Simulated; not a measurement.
# P3N5: one candidate structure

Aim: relax P3N5 from this start, structure listed in a database for this formula (C2/c, No. 15), and see where it ends.

Computed with an electronic-structure code (DFT PBE, scalar-relativistic, plane waves, PAW, unless a step's input says otherwise).

## 1. The system as given

It takes space group C2/c (No. 15, monoclinic). The conventional cell has a = 8.112 Å, b = 5.850 Å, c = 9.164 Å, α = 90.00°, β = 115.76°, γ = 90.00°. P (site symmetry 2) has 4 N at 1.56 to 1.66 Å as nearest neighbours. P (site symmetry 1) has 4 N at 1.54 to 1.71 Å as nearest neighbours. N (site symmetry 1) has 3 P at 1.66 to 1.71 Å as nearest neighbours. Around N (site symmetry 1) lie 2 P at 1.56 Å. N (site symmetry -1) has 2 P at 1.54 Å as nearest neighbours.

As a file:

```
CELL_PARAMETERS angstrom
4.05607 -2.92518 0.00000
4.05607 2.92518 0.00000
-3.98226 0.00000 8.25309
ATOMIC_POSITIONS crystal
P 0.48258 0.51742 0.25000
P 0.93011 0.33787 0.55519
P 0.33787 0.93011 0.05519
P 0.06989 0.66213 0.44481
P 0.66213 0.06989 0.94481
P 0.51742 0.48258 0.75000
N 0.21072 0.49979 0.59984
N 0.49168 0.77027 0.19124
N 0.78928 0.50021 0.40016
N 0.50021 0.78928 0.90016
N 0.22973 0.50832 0.30876
N 0.50832 0.22973 0.80876
N 0.00000 0.00000 0.50000
N 0.49979 0.21072 0.09984
N 0.77027 0.49168 0.69124
N 0.00000 0.00000 0.00000
```

## 2. Probe: one point at the start

Input file input.yaml:

```yaml
crystal:
  lattice:
    - [4.0560744565, -2.9251840753, 0.0]
    - [4.0560744565, 2.9251840753, 0.0]
    - [-3.9822582213, 0.0, 8.2530930547]
  atoms:
    - { symbol: P, position: [0.48258421, 0.51741579, 0.25] }
    - { symbol: P, position: [0.93010972, 0.33786759, 0.55519382] }
    - { symbol: P, position: [0.33786759, 0.93010972, 0.05519382] }
    - { symbol: P, position: [0.06989028, 0.66213241, 0.44480618] }
    - { symbol: P, position: [0.66213241, 0.06989028, 0.94480618] }
    - { symbol: P, position: [0.51741579, 0.48258421, 0.75] }
    - { symbol: "N", position: [0.21071808, 0.49979318, 0.59983555] }
    - { symbol: "N", position: [0.49168489, 0.77027373, 0.19124054] }
    - { symbol: "N", position: [0.78928192, 0.50020682, 0.40016445] }
    - { symbol: "N", position: [0.50020682, 0.78928192, 0.90016445] }
    - { symbol: "N", position: [0.22972627, 0.50831511, 0.30875946] }
    - { symbol: "N", position: [0.50831511, 0.22972627, 0.80875946] }
    - { symbol: "N", position: [0.0, 0.0, 0.5] }
    - { symbol: "N", position: [0.49979318, 0.21071808, 0.09983555] }
    - { symbol: "N", position: [0.77027373, 0.49168489, 0.69124054] }
    - { symbol: "N", position: [0.0, 0.0, 0.0] }
basis:
  ecutwfc: 420
kpoints:
  mp_grid: { grid: [4, 4, 2] }
hamiltonian:
  xc: pbe
scf:
  occupations: { method: gaussian, width: 0.1 }
  lower_state_search: "off"
output:
  forces: true
  stress: true
  eigenvalues: true
```

Run with:

```bash
$ dft run input.yaml --threads 1 --pin off --max-ram 2560MiB --backend cpu --events-out ev --progress --plain --runs-dir out
```

Output (excerpt; [...] marks lines left out):

```text
Warning: RAYON_NUM_THREADS=1 ignored (pool sized by the plan → 1); use --threads N
[...]
Pseudopotentials: kind: paw
Pseudopotential: P, paw, valence charge 5, recommended cutoff 420 eV (normal), P.paw
Pseudopotential: N, paw, valence charge 5, recommended cutoff 420 eV (normal), N.paw
Functional definition: PBE
[...]
Crystal: 16 atoms, lattice volume = 195.842 Å³
Basis set: ecut = 420 eV, 3827 PW (Γ), exchange–correlation on 72×72×128 points (8 copies of the dense FFT grid, shifted against one another)
Bands: 56, of which v1, the nominal top of the filled ones, is band 40 counted from 1 (39 counted from 0)
Symmetry: 4 space group operations
Space group: C2/c (ITA 15), of the structure as read, at distance tolerance 5.8e-5 Å
[...]
E sigma→0 (E₀):  -8378.158038 eV
Fermi energy:    7.765068 eV
[...]
--- Forces (eV/Å), atoms counted from 1 ---
  atom   1  P      0.00000000    -0.07107767    -0.00000000
  atom   2  P      0.14349752     0.06691576    -0.06485249
  atom   3  P      0.14349752    -0.06691576    -0.06485249
  atom   4  P     -0.14349752    -0.06691576     0.06485249
  atom   5  P     -0.14349752     0.06691576     0.06485249
  atom   6  P     -0.00000000     0.07107767     0.00000000
  atom   7  N      0.07997979    -0.02612789     0.05347768
  atom   8  N      0.30715754    -0.07292826     0.26102150
[...]
--- Stress (GPa, compression-positive) ---
        8.308804      -0.000000      -0.647273
       -0.000000       7.226127       0.000000
       -0.647281       0.000000       6.823774
  P = ⅓ Tr σ = 7.4529 GPa (74.529 kbar)
--- Band table (eV; the first three rows and the last of 14) ---
[...]
```

It took 9.2 s on 1 thread of Intel Xeon Platinum 8375C at 2.90GHz (Ice Lake), shared host; peak memory 0.51 GiB.

From the probe: pressure 7.5 GPa, largest force 0.41 eV/Å, gap on this mesh 3.70 eV. With stress or forces this large, a rough relaxation on a coarse mesh goes ahead of the careful one.

(Continued in part 2 of 3.)
